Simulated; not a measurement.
# C₃H₆BN: one molecule under many settings, part 2 of 2

Gaussian basis; the settings change from run to run. Earlier steps stand in the parts before.

## Step 7: r2SCAN0/def2-TZVPP

Set apart from the defaults: multiplicity 3, relativity set to none, the search for lower states set to off.

Contents of in.yaml:

```yaml
crystal:
  periodic: [false, false, false]
  atoms:
    - {symbol: C, position_ang: [-0.963990, 0.738383, -1.241439]}
    - {symbol: N, position_ang: [0.270549, 0.155157, -0.779696]}
    - {symbol: C, position_ang: [0.445250, -0.308405, 0.451635]}
    - {symbol: C, position_ang: [1.380270, -0.884709, 1.261861]}
    - {symbol: B, position_ang: [0.074160, -0.651533, 1.845787]}
    - {symbol: H, position_ang: [-1.345772, 0.218305, -2.124994]}
    - {symbol: H, position_ang: [-1.700624, 0.649244, -0.444226]}
    - {symbol: H, position_ang: [-0.845839, 1.798849, -1.486050]}
    - {symbol: H, position_ang: [1.045850, 0.129250, -1.422043]}
    - {symbol: H, position_ang: [2.410499, -1.208769, 1.223172]}
    - {symbol: H, position_ang: [-0.704955, -0.692571, 2.736492]}
basis:
  gaussian: {orbitals: def2-TZVPP}
magnetization: {spin_polarized: true, initial_magnetization: 2}
hamiltonian: {xc: {name: r2SCAN0}, pseudopotentials: {relativity: none}}
scf: {lower_state_search: off}
```

On the command line:

```sh
$ dft run in.yaml --threads 2 --pin off --events-out ev --progress --plain --max-ram 4352MiB
```

The log of the run, cut to the lines that bear on the results:

```text
Functional definition: r2SCAN0
  name "r2SCAN0"
  cite "Bursch, Neugebauer, Ehlert & Grimme, J. Chem. Phys. 156, 134105 (2022) doi:10.1063/5.0086040"
  cite "Furness, Kaplan, Ning, Perdew & Sun, J. Phys. Chem. Lett. 11, 8208 (2020) doi:10.1021/acs.jpclett.0c02405"
  cite "Furness, Kaplan, Ning, Perdew & Sun, J. Phys. Chem. Lett. 11, 9248 (2020) doi:10.1021/acs.jpclett.0c03077"
  parent r2scan
[...]
1218 factors; their error is unknown
[...]
mean field -5366.85202788 eV, -197.2281742416 hartree, gradient 5.7e-6 eV, S^2 2.019671; 0 other end points of the search recorded, 0 dependent functions left out
reference -5366.85204165 eV, -197.2281747477 hartree; 19, 17 occupied and 220, 222 virtual orbitals, 1218 factors
Total energy: -5366.85204165 eV, -197.2281747477 hartree
Checks for a lower state left out: stability, starts, cluster_reference, orbital_swaps, neighbouring_geometries, increment
```

Run time: 12 s. Hardware: 2 threads of Arm Neoverse V2, shared host; peak memory 0.63 GiB.

⟨S²⟩ 2.020.

## Step 8: r2SCANh/aug-cc-pVTZ

Options: D3(BJ) dispersion.

Changes to in.yaml since step 7:

```diff
@@ -15,5 +15,4 @@
 basis:
-  gaussian: {orbitals: def2-TZVPP}
-magnetization: {spin_polarized: true, initial_magnetization: 2}
-hamiltonian: {xc: {name: r2SCAN0}, pseudopotentials: {relativity: none}}
-scf: {lower_state_search: off}
+  gaussian: {orbitals: aug-cc-pVTZ}
+hamiltonian: {xc: {name: r2SCANh}, dispersion: d3bj}
+output: {forces: true}
```

Same command.

The log of the run, cut to the lines that bear on the results:

```text
Warning: the engine holds no damping parameters fitted to this dispersion correction and functional, so the run takes those fitted to r2scanh beside the three-body term, which d3bj leaves out (hamiltonian.dispersion, under Limitations)
Functional definition: r2SCANh
  name "r2SCANh"
  cite "Bursch, Neugebauer, Ehlert & Grimme, J. Chem. Phys. 156, 134105 (2022) doi:10.1063/5.0086040"
  cite "Furness, Kaplan, Ning, Perdew & Sun, J. Phys. Chem. Lett. 11, 8208 (2020) doi:10.1021/acs.jpclett.0c02405"
  cite "Furness, Kaplan, Ning, Perdew & Sun, J. Phys. Chem. Lett. 11, 9248 (2020) doi:10.1021/acs.jpclett.0c03077"
  parent r2scan
[...]
1415 factors; their error is unknown
[...]
mean field -5371.99542807 eV, -197.4171907124 hartree, gradient 4.8e-5 eV, S^2 0.000000; 0 other end points of the search recorded, 0 dependent functions left out
[...]
reference -5371.99544913 eV, -197.4171914863 hartree; 18, 18 occupied and 350, 350 virtual orbitals, 1415 factors
Total energy: -5372.05342966 eV, -197.4193222315 hartree
Atom 0 at    -0.963990     0.738383    -1.241439 Å, force    -0.217361     0.097977    -0.076875 eV/Å
Atom 1 at     0.270549     0.155157    -0.779696 Å, force     0.155329    -0.029344    -0.070790 eV/Å
Atom 2 at     0.445250    -0.308405     0.451635 Å, force    -0.004580    -0.035253     0.111945 eV/Å
Atom 3 at     1.380270    -0.884709     1.261861 Å, force     0.070519    -0.025470     0.007538 eV/Å
Atom 4 at     0.074160    -0.651533     1.845787 Å, force    -0.049734     0.004088     0.036838 eV/Å
Atom 5 at    -1.345772     0.218305    -2.124994 Å, force     0.037980     0.042150     0.074080 eV/Å
Atom 6 at    -1.700624     0.649244    -0.444226 Å, force     0.070733     0.004883    -0.066155 eV/Å
Atom 7 at    -0.845839     1.798849    -1.486050 Å, force    -0.003807    -0.089791     0.020077 eV/Å
Atom 8 at     1.045850     0.129250    -1.422043 Å, force    -0.048572     0.004320     0.033627 eV/Å
Atom 9 at     2.410499    -1.208769     1.223172 Å, force    -0.069413     0.024190    -0.005051 eV/Å
Atom 10 at    -0.704955    -0.692571     2.736492 Å, force     0.058907     0.002249    -0.065234 eV/Å
Dipole moment:     0.029502     0.191369    -0.581644 e Å
```

It took 23 s on 2 threads of Arm Neoverse V2, shared host; peak memory 1.4 GiB.

Largest force 0.251 eV/Å, dipole 2.94 D.

## Step 9: revPBE/def2-TZVPP

Set apart from the defaults: coordinates scaled by 1.05, D3(BJ) with three-body dispersion.

Contents of in.yaml:

```yaml
crystal:
  periodic: [false, false, false]
  atoms:
    - {symbol: C, position_ang: [-1.012189, 0.775302, -1.303511]}
    - {symbol: N, position_ang: [0.284077, 0.162914, -0.818681]}
    - {symbol: C, position_ang: [0.467513, -0.323825, 0.474217]}
    - {symbol: C, position_ang: [1.449283, -0.928945, 1.324954]}
    - {symbol: B, position_ang: [0.077868, -0.684110, 1.938076]}
    - {symbol: H, position_ang: [-1.413060, 0.229220, -2.231244]}
    - {symbol: H, position_ang: [-1.785655, 0.681706, -0.466437]}
    - {symbol: H, position_ang: [-0.888131, 1.888791, -1.560353]}
    - {symbol: H, position_ang: [1.098143, 0.135713, -1.493146]}
    - {symbol: H, position_ang: [2.531024, -1.269207, 1.284331]}
    - {symbol: H, position_ang: [-0.740202, -0.727200, 2.873316]}
basis:
  gaussian: {orbitals: def2-TZVPP}
hamiltonian: {xc: {name: revPBE}, dispersion: d3bjatm}
output: {forces: true}
```

Same command.

The log of the run, cut to the lines that bear on the results:

```text
Functional definition: revPBE
  name "revPBE"
  cite "Zhang & Yang, Phys. Rev. Lett. 80, 890 (1998) doi:10.1103/PhysRevLett.80.890"
  cite "Perdew, Burke & Ernzerhof, Phys. Rev. Lett. 77, 3865 (1996) doi:10.1103/PhysRevLett.77.3865"
[...]
1218 factors; their error is unknown
[...]
mean field -5373.66377365 eV, -197.4785012816 hartree, gradient 2.4e-5 eV, S^2 0.000000; 0 other end points of the search recorded, 0 dependent functions left out
[...]
reference -5373.66383467 eV, -197.4785035239 hartree; 18, 18 occupied and 221, 221 virtual orbitals, 1218 factors
Total energy: -5374.15115348 eV, -197.4964121601 hartree
Atom 0 at    -1.012189     0.775302    -1.303511 Å, force    -0.043356    -0.041801     0.146544 eV/Å
Atom 1 at     0.284077     0.162914    -0.818681 Å, force     0.225583    -0.243979     0.604407 eV/Å
Atom 2 at     0.467513    -0.323825     0.474217 Å, force     0.555992    -0.268345     0.276350 eV/Å
Atom 3 at     1.449283    -0.928945     1.324954 Å, force    -1.414014     0.661267    -0.599955 eV/Å
Atom 4 at     0.077868    -0.684110     1.938076 Å, force     0.989061     0.035606    -1.081255 eV/Å
Atom 5 at    -1.413060     0.229220    -2.231244 Å, force     0.550607     0.589507     1.093041 eV/Å
Atom 6 at    -1.785655     0.681706    -0.466437 Å, force     1.004987     0.071001    -0.958721 eV/Å
Atom 7 at    -0.888131     1.888791    -1.560353 Å, force    -0.057353    -1.315391     0.319113 eV/Å
Atom 8 at     1.098143     0.135713    -1.493146 Å, force    -1.250752     0.050632     1.036315 eV/Å
Atom 9 at     2.531024    -1.269207     1.284331 Å, force    -1.293038     0.419030     0.012971 eV/Å
Atom 10 at    -0.740202    -0.727200     2.873316 Å, force     0.732284     0.042474    -0.848811 eV/Å
Dipole moment:     0.008538     0.198257    -0.581764 e Å
```

It took 3.8 s on 2 threads of Arm Neoverse V2, shared host; peak memory 0.25 GiB.

Largest force 1.672 eV/Å, dipole 2.95 D.

## Step 10: PBE0/def2-mTZVP

This run has D4 dispersion, high accuracy.

Contents of in.yaml:

```yaml
crystal:
  periodic: [false, false, false]
  atoms:
    - {symbol: C, position_ang: [-0.963990, 0.738383, -1.241439]}
    - {symbol: N, position_ang: [0.270549, 0.155157, -0.779696]}
    - {symbol: C, position_ang: [0.445250, -0.308405, 0.451635]}
    - {symbol: C, position_ang: [1.380270, -0.884709, 1.261861]}
    - {symbol: B, position_ang: [0.074160, -0.651533, 1.845787]}
    - {symbol: H, position_ang: [-1.345772, 0.218305, -2.124994]}
    - {symbol: H, position_ang: [-1.700624, 0.649244, -0.444226]}
    - {symbol: H, position_ang: [-0.845839, 1.798849, -1.486050]}
    - {symbol: H, position_ang: [1.045850, 0.129250, -1.422043]}
    - {symbol: H, position_ang: [2.410499, -1.208769, 1.223172]}
    - {symbol: H, position_ang: [-0.704955, -0.692571, 2.736492]}
basis:
  gaussian: {orbitals: def2-mTZVP}
hamiltonian: {xc: {name: PBE0}, dispersion: d4}
accuracy: high
```

Launched as before.

The log of the run:

```text
Functional definition: PBE0
  name "PBE0"
  cite "Adamo & Barone, J. Chem. Phys. 110, 6158 (1999) doi:10.1063/1.478522"
  cite "Perdew, Burke & Ernzerhof, Phys. Rev. Lett. 77, 3865 (1996) doi:10.1103/PhysRevLett.77.3865"
  parent pbe
  parameter a = 0.25
  parameter kappa = 0.804
  parameter beta = 0.06672455060314922
  exchange = (1 - a)*pbe_x(kappa = kappa, mu = beta*pi^2/3) + a*exact_x
  correlation = pbe_c(beta = beta)
2412 factors; integrals over basis functions are off by at most 5.9e-9 eV
mean field evaluation 1: about -5359.4931 eV, gradient 6.1e1 eV
mean field evaluation 2: about -5357.1575 eV, gradient 6.7e1 eV
mean field evaluation 4: about -5368.1401 eV, gradient 3.9e0 eV
mean field evaluation 8: about -5368.4221 eV, gradient 4.0e-1 eV
mean field evaluation 16: about -5368.4224 eV, gradient 5.5e-5 eV
mean field -5368.42243101 eV, -197.2858854923 hartree, gradient 5.4e-8 eV, S^2 0.000000; 0 other end points of the search recorded, 0 dependent functions left out
reference -5368.42243425 eV, -197.2858856111 hartree; 18, 18 occupied and 95, 95 virtual orbitals, 2412 factors
Total energy: -5368.58290465 eV, -197.2917827897 hartree
```

It took 6.5 s on 2 threads of Arm Neoverse V2, shared host; peak memory 0.43 GiB.

## Step 11: All runs side by side

```
              level  charge  multiplicity               geometry  functions  energy (eV)     time
wB97X-V/def2-mTZVPP       1             2  relaxed, point charge        130    -5362.243     15 s
     PBE/def2-TZVPD      -1             2                relaxed        239    -5367.382  1.9 min
PBEsol/ANO-RCC-VTZP       0             1                relaxed        234    -5347.756      7 s
        PBE/pcseg-2       0             1                relaxed        234    -5368.584    3.7 s
PBE0-DH/def2-mTZVPP       1             2                relaxed        130    -5359.604    5.5 s
 r2SCAN0/def2-TZVPP       0             3                relaxed        239    -5366.852     12 s
r2SCANh/aug-cc-pVTZ       0             1                relaxed        368    -5372.053     23 s
  revPBE/def2-TZVPP       0             1                 scaled        239    -5374.151    3.8 s
    PBE0/def2-mTZVP       0             1                relaxed        113    -5368.583    6.5 s
```

## Step 12: Summary of results

The summary covers parts 1 to 2.

| quantity | value |
| --- | --- |
| runs | 9 |
| quickest | PBE/pcseg-2, 3.7 s |
| slowest | PBE/def2-TZVPD, 1.9 min |
| spread of total energies, same state and geometry | 24.3 eV |
| dipole, same state and geometry | 2.94 to 3.07 D |

PBE/def2-TZVPD took 30 times as long as PBE/pcseg-2. The jobs differ in tasks and options as well as level. The totals spread over 24 eV; they can't be compared across methods or bases. At the PBE0-D4/def2-TZVP geometry and in the same state, runs without warnings or point charges leave forces up to 0.45 eV/Å (PBE/pcseg-2), against 1.7 eV/Å where the atoms were moved.
